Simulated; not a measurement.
# The first electron to leave Pa⁴⁺

Aim: remove one electron from each of the outer sub-shells of Pa⁴⁺ ([Rn] 5f(5/2: 1, 7/2: 0)) in turn, let the ion relax, and find the cheapest removal. The parent's configuration is the lowest that an earlier search found at this level.

Program: a radial shooting solver on a logarithmic mesh, Libxc functionals. Level of theory: Dirac Kohn-Sham, relativistic LDA (MacDonald-Vosko exchange, VWN5 correlation), spin-unpolarised, spherical densities, finite nucleus. These are calculated values, not measurements, unless marked.

4 further runs of the same task are left out: 4 set aside as unsound or not needed.

## (1) The system

- element: protactinium (Z = 91)
- charge: +4
- electrons: 87
- configuration: [Rn] 5f(5/2: 1, 7/2: 0)
- nuclear rms radius: 5.6995 fm

In the logs a row gives level, spin channel, occupation and eigenvalue; Etot, Ekin, Encl (electron-nucleus), Eh (Hartree) and Exc are energies, all in hartree; err is the last residual, it the number of iterations.

A shell typed twice in an input gives the lower j, then the higher j.

## (2) The parent, Pa⁴⁺

From an earlier run at this level the parent has E = -27205.475982 hartree and these outer levels (eV):

| level | occupation | energy (eV) |
| --- | --- | --- |
| 5p3/2 | 4 | -220.99 |
| 5d3/2 | 4 | -134.78 |
| 5d5/2 | 6 | -127.30 |
| 6s1/2 | 2 | -80.986 |
| 6p1/2 | 2 | -63.501 |
| 6p3/2 | 4 | -54.361 |
| 5f5/2 | 1 | -38.611 |
| 5f7/2 | 0 | -37.753 |

## (3) Remove 5f5/2: [Rn]

Input:

```text
Z 91
configuration [Rn]
relativity Dirac
functional lda_x_rel,vwn5
spin unpolarised
j_filling energy
nucleus finite rms 5.6995 fm
c 137.035999084
```

Log:

```text
1s1/2   1   2.0000       -4108.86678344
2s1/2   1   2.0000        -766.68769751
2p1/2   1   2.0000        -740.12642071
2p3/2   1   4.0000        -608.98930993
3s1/2   1   2.0000        -194.49121837
3p1/2   1   2.0000        -182.22144307
3p3/2   1   4.0000        -152.05776510
3d3/2   1   4.0000        -132.24115927
3d5/2   1   6.0000        -126.04286859
4s1/2   1   2.0000         -50.68856387
4p1/2   1   2.0000         -45.13986788
4p3/2   1   4.0000         -37.30303660
4d3/2   1   4.0000         -28.34429968
4d5/2   1   6.0000         -26.88909245
4f5/2   1   6.0000         -15.07037533
4f7/2   1   8.0000         -14.69327702
5s1/2   1   2.0000         -12.75685162
5p1/2   1   2.0000         -10.60626555
5p3/2   1   4.0000          -8.75736231
5d3/2   1   4.0000          -5.57758851
5d5/2   1   6.0000          -5.29926650
6s1/2   1   2.0000          -3.51032535
6p1/2   1   2.0000          -2.84462492
6p3/2   1   4.0000          -2.48009893
Etot -27203.781979478215
Ekin 32923.88125131932
Encl -69747.47612390104
Eh 10007.407102509118
Exc -387.59420940561256
err 1.3689375708667035e-08
it 14
```

E − E(parent) = 46.096 eV.

## (4) Remove 6p3/2: [Hg] 5f(5/2: 1, 7/2: 0) 6p(1/2: 2, 3/2: 3)

Settings, as their differences from step 3:

```diff
@@ -1,3 +1,3 @@
 Z 91
-configuration [Rn]
+configuration [Hg] 5f1 5f0 6p2 6p3
 relativity Dirac
```

Log:

```text
1s1/2   1   2.0000       -4108.76284493
2s1/2   1   2.0000        -766.56412880
2p1/2   1   2.0000        -740.00759673
2p3/2   1   4.0000        -608.86637070
3s1/2   1   2.0000        -194.34884401
3p1/2   1   2.0000        -182.08027959
3p3/2   1   4.0000        -151.91532100
3d3/2   1   4.0000        -132.10001311
3d5/2   1   6.0000        -125.90108880
4s1/2   1   2.0000         -50.55016078
4p1/2   1   2.0000         -45.00153717
4p3/2   1   4.0000         -37.16553864
4d3/2   1   4.0000         -28.20653268
4d5/2   1   6.0000         -26.75149972
4f5/2   1   6.0000         -14.93068642
4f7/2   1   8.0000         -14.55373180
5s1/2   1   2.0000         -12.62437249
5p1/2   1   2.0000         -10.47556108
5p3/2   1   4.0000          -8.63175943
5d3/2   1   4.0000          -5.46049120
5d5/2   1   6.0000          -5.18463404
5f5/2   1   1.0000          -1.89713109
5f7/2   1   0.0000          -1.86372032
6s1/2   1   2.0000          -3.44847625
6p1/2   1   2.0000          -2.79207791
6p3/2   1   3.0000          -2.43756973
Etot -27203.259682227108
Ekin 32922.93016354484
Encl -69756.64391963201
Eh 10018.24939366513
Exc -387.7953198050684
err 1.3753337943231123e-08
it 14
```

E − E(parent) = 60.309 eV.

## (5) Remove 6p1/2: [Hg] 5f(5/2: 1, 7/2: 0) 6p(1/2: 1, 3/2: 4)

Settings, as their differences from step 4:

```diff
@@ -1,3 +1,3 @@
 Z 91
-configuration [Hg] 5f1 5f0 6p2 6p3
+configuration [Hg] 5f1 5f0 6p1 6p4
 relativity Dirac
```

Log:

```text
1s1/2   1   2.0000       -4108.81325713
2s1/2   1   2.0000        -766.60766484
2p1/2   1   2.0000        -740.05162148
2p3/2   1   4.0000        -608.90965269
3s1/2   1   2.0000        -194.39088869
3p1/2   1   2.0000        -182.12245487
3p3/2   1   4.0000        -151.95727765
3d3/2   1   4.0000        -132.14198552
3d5/2   1   6.0000        -125.94301778
4s1/2   1   2.0000         -50.59149095
4p1/2   1   2.0000         -45.04288796
4p3/2   1   4.0000         -37.20673936
4d3/2   1   4.0000         -28.24769516
4d5/2   1   6.0000         -26.79261641
4f5/2   1   6.0000         -14.97176113
4f7/2   1   8.0000         -14.59478507
5s1/2   1   2.0000         -12.66377453
5p1/2   1   2.0000         -10.51474269
5p3/2   1   4.0000          -8.67024972
5d3/2   1   4.0000          -5.49757916
5d5/2   1   6.0000          -5.22130966
5f5/2   1   1.0000          -1.92577269
5f7/2   1   0.0000          -1.89193108
6s1/2   1   2.0000          -3.47342884
6p1/2   1   1.0000          -2.81423857
6p3/2   1   4.0000          -2.45649764
Etot -27202.903558182774
Ekin 32921.59030834628
Encl -69751.6118042889
Eh 10014.85223044109
Exc -387.7342926812494
err 1.4121939001844963e-08
it 14
```

E − E(parent) = 69.999 eV.

## (6) Remove 6s1/2: [Xe] 4f14 5d10 5f(5/2: 1, 7/2: 0) 6s1 6p6

Settings, as their differences from step 5:

```diff
@@ -1,3 +1,3 @@
 Z 91
-configuration [Hg] 5f1 5f0 6p1 6p4
+configuration [Xe] 4f14 5d10 5f1 5f0 6s1 6p6
 relativity Dirac
```

Log:

```text
1s1/2   1   2.0000       -4108.84709931
2s1/2   1   2.0000        -766.64265587
2p1/2   1   2.0000        -740.08556766
2p3/2   1   4.0000        -608.94410071
3s1/2   1   2.0000        -194.42694867
3p1/2   1   2.0000        -182.15826490
3p3/2   1   4.0000        -151.99324327
3d3/2   1   4.0000        -132.17790565
3d5/2   1   6.0000        -125.97898739
4s1/2   1   2.0000         -50.62779456
4p1/2   1   2.0000         -45.07912386
4p3/2   1   4.0000         -37.24291181
4d3/2   1   4.0000         -28.28385823
4d5/2   1   6.0000         -26.82875314
4f5/2   1   6.0000         -15.00793666
4f7/2   1   8.0000         -14.63094661
5s1/2   1   2.0000         -12.69815398
5p1/2   1   2.0000         -10.54879294
5p3/2   1   4.0000          -8.70338384
5d3/2   1   4.0000          -5.52904416
5d5/2   1   6.0000          -5.25229254
5f5/2   1   1.0000          -1.94875238
5f7/2   1   0.0000          -1.91449812
6s1/2   1   1.0000          -3.49255334
6p1/2   1   2.0000          -2.83090171
6p3/2   1   4.0000          -2.47038349
Etot -27202.243135082543
Ekin 32920.60732471937
Encl -69747.14195974293
Eh 10011.97445649565
Exc -387.68295655462697
err 1.4752515538116436e-08
it 14
```

E − E(parent) = 87.970 eV.

## (7) Summary of results

```
        case                         final configuration  Δ-SCF (eV)  −ε of the level emptied (eV)
remove 5f5/2                                        [Rn]      46.096                        38.611
remove 6p3/2  [Hg] 5f(5/2: 1, 7/2: 0) 6p(1/2: 2, 3/2: 3)      60.309                        54.361
remove 6p1/2  [Hg] 5f(5/2: 1, 7/2: 0) 6p(1/2: 1, 3/2: 4)      69.999                        63.501
remove 6s1/2   [Xe] 4f14 5d10 5f(5/2: 1, 7/2: 0) 6s1 6p6      87.970                        80.986
```

**Reading.** The 5f5/2 electron leaves first, at 46.096 eV; the next cheapest, 6p3/2, costs 60.309 eV. 5f5/2 is also the highest occupied level of the parent. NIST lists 44.3 eV (theoretical), between the same two configurations. Spin polarisation and multiplet splitting are left out, so open shells lie too high by an amount that depends on their filling.

Run times: 5 timed runs behind this took 0.22 to 0.25 s of wall time each (median 0.24 s), on one thread (processor not recorded).
